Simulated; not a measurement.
# MgTl: response to strain

Aim: deform MgTl (equal xx and yy strain of +1 %) and compute stress, forces and field gradients with LAPW, PAW and all-electron datasets made for the crystal.

Computed with an electronic-structure code (DFT LDA, scalar-relativistic, unless a step's input says otherwise).

## Step 1: The system as given

Symmetry: Pm-3m, No. 221, cubic system. The conventional cell has a = 3.635 Å, b = 3.635 Å, c = 3.635 Å, α = 90.00°, β = 90.00°, γ = 90.00°. Mg (site symmetry m-3m) has 8 Tl at 3.15 Å as nearest neighbours. Tl (site symmetry m-3m) has 8 Mg at 3.15 Å as nearest neighbours.

Structure file:

```xyz
2
Lattice="3.6350 0.0000 0.0000 0.0000 3.6350 0.0000 0.0000 0.0000 3.6350" Properties=species:S:1:pos:R:3 pbc="T T T"
Mg    0.0000    0.0000    0.0000
Tl    1.8175    1.8175    1.8175
```

Atoms are numbered in the order of the input: Mg1, Tl2.

## Step 2: The deformed structure

Space group Pm-3m before, P4/mmm after.

## Step 3: All-electron LAPW

input.yaml

```yaml
crystal:
  lattice:
    - [3.67135, 0.0, 0.0]
    - [0.0, 3.67135, 0.0]
    - [0.0, 0.0, 3.635]
  atoms:
    - { symbol: Mg, position: [0.0, 0.0, 0.0] }
    - { symbol: Tl, position: [0.5, 0.5, 0.5] }
kpoints:
  mp_grid: { grid: [9, 9, 9] }
  band_path:
    path:
      - [0.0, 0.0, 0.0]
      - [0.0, 0.5, 0.0]
      - [0.5, 0.5, 0.0]
      - [0.0, 0.0, 0.0]
      - [0.0, 0.0, 0.5]
      - [0.0, 0.5, 0.5]
      - [0.5, 0.5, 0.5]
      - [0.0, 0.0, 0.5]
      - [0.0, 0.5, 0.0]
    npoints: 5
scf:
  occupations: { method: fermi_dirac, width: 0.05 }
hamiltonian:
  xc: lda
  pseudopotentials: { kind: all_electron, lapw: { basis_error: 0.0005 } }
output:
  forces: true
  stress: true
  eigenvalues: true
```

The run is started by

```sh
dft run input.yaml --threads 1 --pin off --max-ram 3072MiB --backend cpu --events-out ev --progress --plain --runs-dir out
```

The program printed (excerpt; [...] marks lines left out):

```text
LAPW: plane waves up to 6.631 Å⁻¹, error target 5.0e-4 eV per atom; small_component_spin mean_spin; Mg in spheres of 1.413 Å, 10 of its electrons in bands, Dirac shells []; Tl in spheres of 1.756 Å, 35 of its electrons in bands, Dirac shells []
[...]
Pseudopotentials: kind: all_electron
Pseudopotential: Mg, LAPW, valence charge 10, Koelling and Harmon's equation, gaussian nucleus
Pseudopotential: Tl, LAPW, valence charge 35, Koelling and Harmon's equation, gaussian nucleus
Functional definition: SPW92
[...]
Crystal: 2 atoms, lattice volume = 48.995 Å³
Basis set: ecut = 167.50096213057518 eV, 251 PW (Γ), exchange–correlation at level 2
Bands: 27, of which v1, the nominal top of the filled ones, is band 23 counted from 1 (22 counted from 0)
Symmetry: 16 space group operations
Space group: P4/mmm (ITA 123), of the structure as read, at distance tolerance 3.7e-5 Å
k-points: 75 of 729
[...]
SCF iter   1: F=—  HF=-555908.428616 eV  |F-HF|=—  |Δ(HF+E_count)|=         —  Δρ=1.19e-2  dr2=1.49e-1  ethr=3.32e-4  ⟨swp⟩=2.8  Hψ=13025  notcnv=0
[...]
SCF iter  10: F=-555908.321412 eV  HF=-555908.321412 eV  |F-HF|=1.16e-9  |Δ(HF+E_count)|=   1.43e-7  Δρ=3.70e-6  dr2=5.78e-9  ethr=1.05e-10  ⟨swp⟩=2.0  Hψ=6028  notcnv=0
[...]
NSCF: frozen V_eff on 41 k-points
SCF converged after 10 iterations
Free energy (F): -555908.321412 eV
[...]
E sigma→0 (E₀):  -555908.317291 eV
Entropy (-TS):   -0.008242 eV (-4.121 meV/atom)
Fermi energy:    11.726871 eV
[...]
--- Forces (eV/Å), atoms counted from 1 ---
  atom   1  Mg    -0.00000000     0.00000000     0.00000000
  atom   2  Tl     0.00000000     0.00000000     0.00000000
[...]
--- Stress (GPa, compression-positive) ---
       -2.971087       0.000000       0.000000
        0.000000      -2.971087       0.000000
        0.000000       0.000000      -3.257405
  P = ⅓ Tr σ = -3.0665 GPa (-30.665 kbar)
--- Band table (eV; the first three rows and the last of 75) ---
  k-point 0: bands = ["-115.1663", "-98.5725", "-98.5695", "-98.5695", "-98.5694", "-98.5674", "-98.5667", "-98.5667", "-64.2785", "-60.2492", "-60.2477", "-60.2477", "-31.6950", "-31.6950", "-31.6936", "-0.0082", "0.0051", "0.3295", "0.3345", "0.3345", "2.2033", "13.9972", "13.9972", [...]
[...]
```

Wall time 20 s (1 thread of Arm Neoverse V1, shared host); peak memory 0.37 GiB.

Result: pressure -3.07 GPa; no gap.

## Step 4: Frozen-core PAW

input.yaml

```yaml
crystal:
  lattice:
    - [3.67135, 0.0, 0.0]
    - [0.0, 3.67135, 0.0]
    - [0.0, 0.0, 3.635]
  atoms:
    - { symbol: Mg, position: [0.0, 0.0, 0.0] }
    - { symbol: Tl, position: [0.5, 0.5, 0.5] }
kpoints:
  mp_grid: { grid: [9, 9, 9] }
scf:
  occupations: { method: fermi_dirac, width: 0.05 }
hamiltonian:
  xc: lda
  pseudopotentials: { kind: paw }
output:
  forces: true
  stress: true
  eigenvalues: true
  efg: { contact_densities: true }
  write_density: true
  write_potential: true
  elf: true
  volumetric_format: npy
```

The run is started by

```sh
dft run input.yaml --threads 1 --pin off --max-ram 3072MiB --backend cpu --events-out ev --progress --plain --runs-dir out
```

The program printed (excerpt; [...] marks lines left out):

```text
Tl: output.efg is read without spin–orbit coupling, which moves field gradients at and beside such atoms by some per cent and up to a factor of two; PAW files take it under magnetization.noncollinear and magnetization.spin_orbit
[...]
Pseudopotentials: kind: paw
Pseudopotential: Mg, paw, valence charge 10, recommended cutoff 420 eV (normal)
Pseudopotential: Tl, paw, valence charge 13, recommended cutoff 420 eV (normal)
[... 1 set-up line as earlier in the session ...]
[...]
Crystal: 2 atoms, lattice volume = 48.995 Å³
Basis set: ecut = 420 eV, 941 PW (Γ)
Bands: 16, of which v1, the nominal top of the filled ones, is band 12 counted from 1 (11 counted from 0)
[... 2 set-up lines as earlier in the session ...]
k-points: 75 of 729
[...]
  atom   1  Mg    -0.00000000    -0.00000000     0.00000000
  atom   2  Tl     0.00000000     0.00000000     0.00000000
[...]
--- Stress (GPa, compression-positive) ---
       -2.985093       0.000000       0.000000
        0.000000      -2.985093       0.000000
        0.000000       0.000000      -3.270828
  P = ⅓ Tr σ = -3.0803 GPa (-30.803 kbar)
--- PAW observables at the nuclei: V_zz in 10²¹ V/m², potentials from the cell's mean, atoms counted from 1 ---
  atom   1  Mg V_zz =    -0.020552   η = 0.0000   by run symmetry: allowed
            electrostatic potential = -1103.558553 V   contact ρ = 7717.385719 e/Å³
  atom   2  Tl V_zz =    +0.908792   η = 0.0000   by run symmetry: allowed
            electrostatic potential = -17131.820451 V   contact ρ = 15225214.668792 e/Å³
--- Band table (eV; the first three rows and the last of 75) ---
  k-point 0: bands = ["-67.2217", "-34.6465", "-34.6465", "-34.6451", "-2.9460", "-2.9326", "-2.6088", "-2.6040", "-2.6040", "-0.7318", "11.0626", "11.0626", "11.2804", "11.8836", "14.0370", "14.1408"]
[...]
```

Wall time 6.7 s (1 thread of Arm Neoverse V1, shared host); peak memory 0.39 GiB.

Result: pressure -3.08 GPa; no gap; Vzz Mg1 -0.02 (η = 0.00), Tl2 0.91 (η = 0.00) (10²¹ V/m²).

Density in a lattice plane of the grid's cell (edges 3.67 and 3.63 Å, at 0.000 of the third edge), which holds Mg.

Ten even steps from '0' (0.07 e/Å³) to '9' (31.36 e/Å³):
```
763100000000000000000136
321000000000000000000012
100000000000000000000000
000000000000000000000000
000000000000000000000000
000000000000000000000000
000000000000000000000000
000000000000000000000000
000000000000000000000000
000000000000000000000000
000000000000000000000000
000000000000000000000000
000000000000000000000000
000000000000000000000000
000000000000000000000000
000000000000000000000000
100000000000000000000000
321000000000000000000012
763100000000000000000136
985200000000000000000258
```
Columns run along the first of these edges and rows up along the second, over one cell in 24 and 20 even steps from the bottom left corner. Atoms in the plane (fractional): Mg at (0.00, 0.00).

ELF in the same plane.

Ten even steps from ' ' (0.05) to '@' (0.43):
```
++**%%@@##..  ..--++**********++--..  ..##@@%%**
@@@@@@%%==    ..==**************==..    ==%%@@@@
@@%%##==..    --++******++******++--    ..==##%%
----::      ::==****++++++++++****==::      ::--
        ..--==++**++++++++++++++**++==--..      
......::==++****++++==========++++****++==::....
====++++******++++==============++++******++++==
************++++====----------====++++**********
####******++++====--------------====++++******##
####******++++====--------------====++++******##
####******++++====--------------====++++******##
************++++====----------====++++**********
====++++******++++==============++++******++++==
......::==++****++++==========++++****++==::....
        ..--==++**++++++++++++++**++==--..      
----::      ::==****++++++++++****==::      ::--
@@%%##==..    --++******++******++--    ..==##%%
@@@@@@%%==    ..==**************==..    ==%%@@@@
++**%%@@##..  ..--++**********++--..  ..##@@%%**
--==##@@##::    --++**********++--    ::##@@##==
```
Columns run along the first of these edges and rows up along the second, over one cell in 24 and 20 even steps from the bottom left corner. Atoms in the plane (fractional): Mg at (0.00, 0.00).

Both are smooth fields of the valence electrons: close to the nuclei they are not physical.

## Step 5: All-electron PAW on datasets made for the crystal

Changes to input.yaml since step 4:

```diff
@@ -14,3 +14,3 @@
   xc: lda
-  pseudopotentials: { kind: paw }
+  pseudopotentials: { kind: all_electron, datasets: crystal }
 output:
@@ -20,5 +20 @@
   efg: { contact_densities: true }
-  write_density: true
-  write_potential: true
-  elf: true
-  volumetric_format: npy
```

The run is started by

```sh
dft run input.yaml --threads 1 --pin off --max-ram 3072MiB --backend cpu --events-out ev --progress --plain --runs-dir out
```

The program printed (excerpt; [...] marks lines left out):

```text
[...]
band count auto-derived: 14 (N_el = 15.0; filled up to band 8; 12 by the electrons, moments and atoms)
Tl: output.efg is read without spin–orbit coupling, which moves field gradients at and beside such atoms by some per cent and up to a factor of two; PAW files take it under magnetization.noncollinear and magnetization.spin_orbit
[...]
[... 1 set-up line as earlier in the session ...]
Pseudopotential: Mg, paw, valence charge 2, recommended cutoff 240 eV (normal), Koelling and Harmon's equation, gaussian nucleus
Pseudopotential: Tl, paw, valence charge 13, recommended cutoff 240 eV (normal), Koelling and Harmon's equation, gaussian nucleus
[... 1 set-up line as earlier in the session ...]
[...]
Crystal: 2 atoms, lattice volume = 48.995 Å³
Basis set: ecut = 240 eV, 437 PW (Γ)
Bands: 14, of which v1, the nominal top of the filled ones, is band 8 counted from 1 (7 counted from 0)
[... 1 set-up line as earlier in the session ...]
[...]
--- Forces (eV/Å), atoms counted from 1 ---
  atom   1  Mg    -0.00000000    -0.00000000     0.00000000
  atom   2  Tl     0.00000000    -0.00000000     0.00000000
[...]
--- Stress (GPa, compression-positive) ---
       -2.971365       0.000000       0.000000
        0.000000      -2.971365       0.000000
        0.000000       0.000000      -3.257713
  P = ⅓ Tr σ = -3.0668 GPa (-30.668 kbar)
--- PAW observables at the nuclei: V_zz in 10²¹ V/m², potentials from the cell's mean, atoms counted from 1 ---
  atom   1  Mg V_zz =    -0.022725   η = 0.0000   by run symmetry: allowed
            electrostatic potential = -1101.621001 V   contact ρ = 7721.665152 e/Å³
  atom   2  Tl V_zz =    +0.917657   η = 0.0000   by run symmetry: allowed
            electrostatic potential = -17125.319458 V   contact ρ = 15214712.111809 e/Å³
--- Band table (eV; the first three rows and the last of 75) ---
  k-point 0: bands = ["-0.0082", "0.0051", "0.3296", "0.3347", "0.3347", "2.2033", "13.9972", "13.9972", "14.2150", "14.8229", "16.9726", "17.0765"]
[...]
```

Run time: 8.3 s. Hardware: 1 thread of Arm Neoverse V1, shared host; peak memory 0.43 GiB.

In short: pressure -3.07 GPa; no gap; Vzz Mg1 -0.02 (η = 0.00), Tl2 0.92 (η = 0.00) (10²¹ V/m²).

## Step 6: Side by side

Stress (GPa, compression positive):

```tsv
method	xx	yy	zz	yz	xz	xy
LAPW	-2.97	-2.97	-3.26	0.00	0.00	0.00
PAW	-2.99	-2.99	-3.27	0.00	0.00	0.00
crystal datasets	-2.97	-2.97	-3.26	0.00	0.00	0.00
```

| method | pressure (GPa) | Vzz Mg1 (10²¹ V/m²) | Vzz Tl2 (10²¹ V/m²) | SCF cycles, all passes |
| --- | --- | --- | --- | --- |
| LAPW | -3.07 | – | – | 10 |
| PAW | -3.08 | -0.02 | 0.91 | 7 |
| crystal datasets | -3.07 | -0.02 | 0.92 | 8 |

## Step 7: What came out

```
                                 quantity                                              value
                                 pressure  LAPW -3.07, PAW -3.08, crystal datasets -3.07 GPa
largest shear or deviatoric stress (LAPW)                                           0.19 GPa
```

What this shows: The largest part of the stress beyond the pressure is 0.19 GPa in size, in the zz component; the atoms are carried along and not relaxed. No run of the undeformed cell stands beside it, so the pressure holds what the given cell had before the change. PAW: stress within 0.01 GPa of LAPW. Crystal datasets: stress within 0.01 GPa of LAPW. Spin-orbit coupling is left out, though the cell holds Tl; in elements this heavy it can shift bands and gaps by tenths of an eV.
